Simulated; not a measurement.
# TiH₄ (triplet): PBE, r2SCAN, PBE0, B3LYP, wB97M-V over vertical spin and charge gaps, def2-SVP

Aim: run TiH₄ (triplet) with these functionals over vertical spin and charge gaps, and hold them against the top wave-function level at the same points.

Program: an electronic-structure code, Gaussian basis. Level of theory: def2-SVP, all electrons in the functionals. These are calculated values, not measurements.

Plan: PBE, r2SCAN, PBE0, B3LYP, wB97M-V, at charge 0, triplet; charge 0, singlet; charge 0, quintet; charge 1, doublet; charge 1, quartet.

17 further runs of the same task are left out: 11 for a known fault of the program, 6 set aside as unsound or not needed.

### Step 1. The geometry

The geometry is a PBE0/def2-TZVP stationary point (not a proven minimum).

5 atoms, charge 0, spin multiplicity 3.

Atoms are counted from 1 here; the program's logs count them from 0.

Bond lengths: Ti1–H2 1.976 Å, Ti1–H3 1.976 Å, Ti1–H4 1.976 Å, Ti1–H5 1.976 Å, H2–H4 0.786 Å, H3–H5 0.786 Å. Angles: H2–Ti1–H3 164.8°, H2–Ti1–H4 22.9°, H2–Ti1–H5 162.9°, H3–Ti1–H4 162.9°, H3–Ti1–H5 22.9°, H4–Ti1–H5 164.8°, Ti1–H2–H4 78.5°, Ti1–H3–H5 78.5°, Ti1–H4–H2 78.5°, Ti1–H5–H3 78.5°.

No dispersion term is added; wB97M-V holds VV10 nonlocal correlation. B3LYP takes the VWN-RPA correlation.

The geometry shown and the zero of energy belong to the point charge 0, triplet. The yardstick, RCCSDTQ, and other wave-function levels (R restricted, U unrestricted, valence and pair active spaces) come from earlier runs.

### Step 2. PBE, charge 0, triplet

in.yaml reads:

```yaml
crystal:
  periodic: [false, false, false]
  atoms:
    - {symbol: Ti, position_ang: [0.000000, 0.000000, 0.000000]}
    - {symbol: H, position_ang: [0.260951, 0.293926, -1.936328]}
    - {symbol: H, position_ang: [0.260948, -0.293929, 1.936328]}
    - {symbol: H, position_ang: [-0.260951, -0.293926, -1.936328]}
    - {symbol: H, position_ang: [-0.260948, 0.293929, 1.936328]}
basis:
  gaussian: {orbitals: def2-SVP}
magnetization: {spin_polarized: true, initial_magnetization: 2}
hamiltonian: {xc: {name: PBE}}
output: {orbitals: {seedname: orbitals}}
```

Started as:

```bash
$ dft run in.yaml --threads 1 --pin off --events-out ev --progress --plain --max-ram 3968MiB --backend cpu
```

Standard output, cut to the lines that bear on the results:

```text
Functional definition: PBE
  name "PBE"
  cite "Perdew, Burke & Ernzerhof, Phys. Rev. Lett. 77, 3865 (1996) doi:10.1103/PhysRevLett.77.3865"
  parent pbe
[...]
612 factors; their error is unknown
[...]
mean field -23165.58631194 eV, -851.3195947655 hartree, gradient 6.5e-6 eV, S^2 2.682332; 6 other end points of the search recorded, 0 dependent functions left out
reference -23165.58636249 eV, -851.3195966230 hartree; 14, 12 occupied and 37, 39 virtual orbitals, 612 factors
Total energy: -23165.58636249 eV, -851.3195966230 hartree
```

It took 23 s on 1 thread of AMD EPYC 7R13, shared host.

From the report: ⟨S²⟩ of the determinant 2.682 (pure triplet: 2.00). The determinant is far from a pure spin state, so its energy mixes those of several spin states (harmless only where they are near-degenerate, as at dissociation).

### Step 3. PBE, charge 0, singlet

Edit in.yaml of step 2 so:

```diff
@@ -10,3 +10,3 @@
   gaussian: {orbitals: def2-SVP}
-magnetization: {spin_polarized: true, initial_magnetization: 2}
+magnetization: {spin_polarized: true, initial_magnetization: 0}
 hamiltonian: {xc: {name: PBE}}
```

Same command.

Standard output, cut to the lines that bear on the results:

```text
Functional definition: PBE
  name "PBE"
  cite "Perdew, Burke & Ernzerhof, Phys. Rev. Lett. 77, 3865 (1996) doi:10.1103/PhysRevLett.77.3865"
  parent pbe
[...]
612 factors; their error is unknown
[...]
mean field -23165.35660801 eV, -851.3111533017 hartree, gradient 7.0e-6 eV, S^2 1.739659; 9 other end points of the search recorded, 0 dependent functions left out
reference -23165.35666053 eV, -851.3111552316 hartree; 13, 13 occupied and 38, 38 virtual orbitals, 612 factors
Total energy: -23165.35666053 eV, -851.3111552316 hartree
```

It took 22 s on 1 thread of AMD EPYC 7R13, shared host.

From the report: ⟨S²⟩ of the determinant 1.740 (pure singlet: 0.00). The determinant is far from a pure spin state, so its energy mixes those of several spin states (harmless only where they are near-degenerate, as at dissociation).

From charge 0, triplet: +22.2 kJ/mol.

### Step 4. PBE, charge 0, quintet

Edit in.yaml of step 3 so:

```diff
@@ -10,3 +10,3 @@
   gaussian: {orbitals: def2-SVP}
-magnetization: {spin_polarized: true, initial_magnetization: 0}
+magnetization: {spin_polarized: true, initial_magnetization: 4}
 hamiltonian: {xc: {name: PBE}}
```

Same command.

Standard output, cut to the lines that bear on the results:

```text
Functional definition: PBE
  name "PBE"
  cite "Perdew, Burke & Ernzerhof, Phys. Rev. Lett. 77, 3865 (1996) doi:10.1103/PhysRevLett.77.3865"
  parent pbe
[...]
612 factors; their error is unknown
[...]
mean field -23166.00895959 eV, -851.3351267801 hartree, gradient 5.9e-6 eV, S^2 6.001627; 15 other end points of the search recorded, 0 dependent functions left out
reference -23166.00902774 eV, -851.3351292847 hartree; 15, 11 occupied and 36, 40 virtual orbitals, 612 factors
Total energy: -23166.00902774 eV, -851.3351292847 hartree
```

It took 16 s on 1 thread of AMD EPYC 7R13, shared host.

From the report: ⟨S²⟩ of the determinant 6.002 (pure quintet: 6.00).

From charge 0, triplet: -40.8 kJ/mol.

### Step 5. PBE, charge 1, doublet

Edit in.yaml of step 4 so:

```diff
@@ -10,3 +10,4 @@
   gaussian: {orbitals: def2-SVP}
-magnetization: {spin_polarized: true, initial_magnetization: 4}
+total_charge: 1
+magnetization: {spin_polarized: true, initial_magnetization: 1}
 hamiltonian: {xc: {name: PBE}}
```

The command is unchanged.

Standard output, cut to the lines that bear on the results:

```text
Functional definition: PBE
  name "PBE"
  cite "Perdew, Burke & Ernzerhof, Phys. Rev. Lett. 77, 3865 (1996) doi:10.1103/PhysRevLett.77.3865"
  parent pbe
[...]
612 factors; their error is unknown
[...]
mean field -23159.69245551 eV, -851.1029995366 hartree, gradient 3.2e-6 eV, S^2 1.665909; 12 other end points of the search recorded, 0 dependent functions left out
reference -23159.69250745 eV, -851.1030014452 hartree; 13, 12 occupied and 38, 39 virtual orbitals, 612 factors
Total energy: -23159.69250745 eV, -851.1030014452 hartree
```

Run time: 48 s. Hardware: 1 thread of AMD EPYC 7R13, shared host.

From the report: ⟨S²⟩ of the determinant 1.666 (pure doublet: 0.75). The determinant is far from a pure spin state, so its energy mixes those of several spin states (harmless only where they are near-degenerate, as at dissociation).

From charge 0, triplet: +568.7 kJ/mol.

### Step 6. PBE, charge 1, quartet

Edit in.yaml of step 5 so:

```diff
@@ -11,3 +11,3 @@
 total_charge: 1
-magnetization: {spin_polarized: true, initial_magnetization: 1}
+magnetization: {spin_polarized: true, initial_magnetization: 3}
 hamiltonian: {xc: {name: PBE}}
```

The command is unchanged.

Standard output, cut to the lines that bear on the results:

```text
Functional definition: PBE
  name "PBE"
  cite "Perdew, Burke & Ernzerhof, Phys. Rev. Lett. 77, 3865 (1996) doi:10.1103/PhysRevLett.77.3865"
  parent pbe
[...]
612 factors; their error is unknown
[...]
mean field -23160.31753994 eV, -851.1259709658 hartree, gradient 4.1e-6 eV, S^2 3.751734; 17 other end points of the search recorded, 0 dependent functions left out
reference -23160.31758629 eV, -851.1259726689 hartree; 14, 11 occupied and 37, 40 virtual orbitals, 612 factors
Total energy: -23160.31758629 eV, -851.1259726689 hartree
```

Run time: 17 s. Hardware: 1 thread of AMD EPYC 7R13, shared host.

From the report: ⟨S²⟩ of the determinant 3.752 (pure quartet: 3.75).

From charge 0, triplet: +508.4 kJ/mol.

### Step 7. r2SCAN, charge 0, triplet

Edit in.yaml of step 6 so:

```diff
@@ -10,5 +10,4 @@
   gaussian: {orbitals: def2-SVP}
-total_charge: 1
-magnetization: {spin_polarized: true, initial_magnetization: 3}
-hamiltonian: {xc: {name: PBE}}
-output: {orbitals: {seedname: orbitals}}
+magnetization: {spin_polarized: true, initial_magnetization: 2}
+hamiltonian: {xc: {name: r2SCAN}}
+output: {forces: true}
```

The command is unchanged.

Standard output:

```text
Functional definition: r2SCAN
  name "r2SCAN"
  cite "Furness, Kaplan, Ning, Perdew & Sun, J. Phys. Chem. Lett. 11, 8208 (2020) doi:10.1021/acs.jpclett.0c02405"
  cite "Furness, Kaplan, Ning, Perdew & Sun, J. Phys. Chem. Lett. 11, 9248 (2020) doi:10.1021/acs.jpclett.0c03077"
  parent r2scan
  parameter k0 = 0.174
  parameter k1 = 0.065
  parameter a1 = 4.9479
  exchange = r2scan_x(k0 = k0, k1 = k1, a1 = a1)
  correlation = r2scan_c
612 factors; their error is unknown
mean field evaluation 1: about -23161.7783 eV, gradient 3.3e1 eV
mean field evaluation 2: about -23132.5215 eV, gradient 5.7e1 eV
mean field evaluation 4: about -23169.7495 eV, gradient 9.5e0 eV
mean field evaluation 8: about -23170.4194 eV, gradient 5.5e-1 eV
mean field evaluation 16: about -23170.4022 eV, gradient 1.0e-2 eV
mean field evaluation 32: about -23170.9683 eV, gradient 2.9e0 eV
mean field evaluation 64: about -23171.0975 eV, gradient 1.1e-1 eV
mean field evaluation 96: about -23170.4027 eV, gradient 1.7e0 eV
mean field evaluation 128: about -23170.9505 eV, gradient 1.7e0 eV
mean field evaluation 160: about -23171.0914 eV, gradient 2.0e-4 eV
mean field evaluation 192: about -23171.0938 eV, gradient 4.2e-2 eV
mean field evaluation 224: about -23171.0950 eV, gradient 3.7e-2 eV
mean field evaluation 256: about -23171.0906 eV, gradient 1.6e-1 eV
mean field evaluation 288: about -23171.0178 eV, gradient 9.1e-1 eV
mean field evaluation 320: about -23171.0974 eV, gradient 7.1e-2 eV
mean field evaluation 352: about -23170.9707 eV, gradient 2.5e0 eV
mean field evaluation 384: about -23171.0331 eV, gradient 1.9e-8 eV
mean field evaluation 416: about -23171.0972 eV, gradient 1.9e-1 eV
mean field -23171.09806734 eV, -851.5221480403 hartree, gradient 1.6e-10 eV, S^2 2.823819; 20 other end points of the search recorded, 0 dependent functions left out
the calculation of the forces begins
reference -23171.09811341 eV, -851.5221497333 hartree; 14, 12 occupied and 37, 39 virtual orbitals, 612 factors
Total energy: -23171.09811341 eV, -851.5221497333 hartree
Atom 0 at     0.000000     0.000000     0.000000 Å, force     0.000000     0.000000    -0.000000 eV/Å
Atom 1 at     0.260951     0.293926    -1.936328 Å, force     0.471465     0.504152     0.064954 eV/Å
Atom 2 at     0.260948    -0.293929     1.936328 Å, force     0.471465    -0.504152    -0.064954 eV/Å
Atom 3 at    -0.260951    -0.293926    -1.936328 Å, force    -0.471465    -0.504152     0.064954 eV/Å
Atom 4 at    -0.260948     0.293929     1.936328 Å, force    -0.471465     0.504152    -0.064954 eV/Å
Dipole moment:    -0.000000     0.000000    -0.000000 e Å
```

It took 2.6 min on 1 thread of AMD EPYC 7R13, shared host.

From the report: ⟨S²⟩ of the determinant 2.824 (pure triplet: 2.00). The determinant is far from a pure spin state, so its energy mixes those of several spin states (harmless only where they are near-degenerate, as at dissociation).

### Step 8. r2SCAN, charge 0, singlet

Edit in.yaml of step 7 so:

```diff
@@ -10,4 +10,3 @@
   gaussian: {orbitals: def2-SVP}
-magnetization: {spin_polarized: true, initial_magnetization: 2}
+magnetization: {spin_polarized: true, initial_magnetization: 0}
 hamiltonian: {xc: {name: r2SCAN}}
-output: {forces: true}
```

The command is unchanged.

Standard output, cut to the lines that bear on the results:

```text
Functional definition: r2SCAN
  name "r2SCAN"
  cite "Furness, Kaplan, Ning, Perdew & Sun, J. Phys. Chem. Lett. 11, 8208 (2020) doi:10.1021/acs.jpclett.0c02405"
  cite "Furness, Kaplan, Ning, Perdew & Sun, J. Phys. Chem. Lett. 11, 9248 (2020) doi:10.1021/acs.jpclett.0c03077"
  parent r2scan
[...]
612 factors; their error is unknown
[...]
mean field -23170.80541672 eV, -851.5113933283 hartree, gradient 9.3e-6 eV, S^2 1.835010; 4 other end points of the search recorded, 0 dependent functions left out
reference -23170.80546379 eV, -851.5113950582 hartree; 13, 13 occupied and 38, 38 virtual orbitals, 612 factors
Total energy: -23170.80546379 eV, -851.5113950582 hartree
```

Wall time 53 s (1 thread of AMD EPYC 7R13, shared host).

From the report: ⟨S²⟩ of the determinant 1.835 (pure singlet: 0.00). The determinant is far from a pure spin state, so its energy mixes those of several spin states (harmless only where they are near-degenerate, as at dissociation).

From charge 0, triplet: +28.2 kJ/mol.

### Step 9. r2SCAN, charge 0, quintet

Edit in.yaml of step 8 so:

```diff
@@ -10,3 +10,3 @@
   gaussian: {orbitals: def2-SVP}
-magnetization: {spin_polarized: true, initial_magnetization: 0}
+magnetization: {spin_polarized: true, initial_magnetization: 4}
 hamiltonian: {xc: {name: r2SCAN}}
```

Launched as before.

Standard output, cut to the lines that bear on the results:

```text
Functional definition: r2SCAN
  name "r2SCAN"
  cite "Furness, Kaplan, Ning, Perdew & Sun, J. Phys. Chem. Lett. 11, 8208 (2020) doi:10.1021/acs.jpclett.0c02405"
  cite "Furness, Kaplan, Ning, Perdew & Sun, J. Phys. Chem. Lett. 11, 9248 (2020) doi:10.1021/acs.jpclett.0c03077"
  parent r2scan
[...]
612 factors; their error is unknown
[...]
mean field -23171.75949394 eV, -851.5464550197 hartree, gradient 3.2e-6 eV, S^2 6.003037; 6 other end points of the search recorded, 0 dependent functions left out
reference -23171.75953491 eV, -851.5464565252 hartree; 15, 11 occupied and 36, 40 virtual orbitals, 612 factors
Total energy: -23171.75953491 eV, -851.5464565252 hartree
```

It took 14 s on 1 thread of AMD EPYC 7R13, shared host.

From the report: ⟨S²⟩ of the determinant 6.003 (pure quintet: 6.00).

From charge 0, triplet: -63.8 kJ/mol.

### Step 10. r2SCAN, charge 1, doublet

Edit in.yaml of step 9 so:

```diff
@@ -10,3 +10,4 @@
   gaussian: {orbitals: def2-SVP}
-magnetization: {spin_polarized: true, initial_magnetization: 4}
+total_charge: 1
+magnetization: {spin_polarized: true, initial_magnetization: 1}
 hamiltonian: {xc: {name: r2SCAN}}
```

Launched as before.

Standard output, cut to the lines that bear on the results:

```text
Functional definition: r2SCAN
  name "r2SCAN"
  cite "Furness, Kaplan, Ning, Perdew & Sun, J. Phys. Chem. Lett. 11, 8208 (2020) doi:10.1021/acs.jpclett.0c02405"
  cite "Furness, Kaplan, Ning, Perdew & Sun, J. Phys. Chem. Lett. 11, 9248 (2020) doi:10.1021/acs.jpclett.0c03077"
  parent r2scan
[...]
612 factors; their error is unknown
[...]
mean field -23165.42307753 eV, -851.3135960115 hartree, gradient 7.9e-6 eV, S^2 1.706568; 9 other end points of the search recorded, 0 dependent functions left out
reference -23165.42309990 eV, -851.3135968337 hartree; 13, 12 occupied and 38, 39 virtual orbitals, 612 factors
Total energy: -23165.42309990 eV, -851.3135968337 hartree
```

It took 74 s on 1 thread of AMD EPYC 7R13, shared host.

From the report: ⟨S²⟩ of the determinant 1.707 (pure doublet: 0.75). The determinant is far from a pure spin state, so its energy mixes those of several spin states (harmless only where they are near-degenerate, as at dissociation).

From charge 0, triplet: +547.6 kJ/mol.

### Step 11. r2SCAN, charge 1, quartet

Edit in.yaml of step 10 so:

```diff
@@ -11,3 +11,3 @@
 total_charge: 1
-magnetization: {spin_polarized: true, initial_magnetization: 1}
+magnetization: {spin_polarized: true, initial_magnetization: 3}
 hamiltonian: {xc: {name: r2SCAN}}
```

Launched as before.

Standard output, cut to the lines that bear on the results:

```text
Functional definition: r2SCAN
  name "r2SCAN"
  cite "Furness, Kaplan, Ning, Perdew & Sun, J. Phys. Chem. Lett. 11, 8208 (2020) doi:10.1021/acs.jpclett.0c02405"
  cite "Furness, Kaplan, Ning, Perdew & Sun, J. Phys. Chem. Lett. 11, 9248 (2020) doi:10.1021/acs.jpclett.0c03077"
  parent r2scan
[...]
612 factors; their error is unknown
[...]
mean field -23166.21253324 eV, -851.3426079737 hartree, gradient 1.4e-6 eV, S^2 3.753612; 22 other end points of the search recorded, 0 dependent functions left out
reference -23166.21255345 eV, -851.3426087166 hartree; 14, 11 occupied and 37, 40 virtual orbitals, 612 factors
Total energy: -23166.21255345 eV, -851.3426087166 hartree
```

Wall time 53 s (1 thread of AMD EPYC 7R13, shared host).

From the report: ⟨S²⟩ of the determinant 3.754 (pure quartet: 3.75).

From charge 0, triplet: +471.4 kJ/mol.

(Part 1 of 3 ends here.)
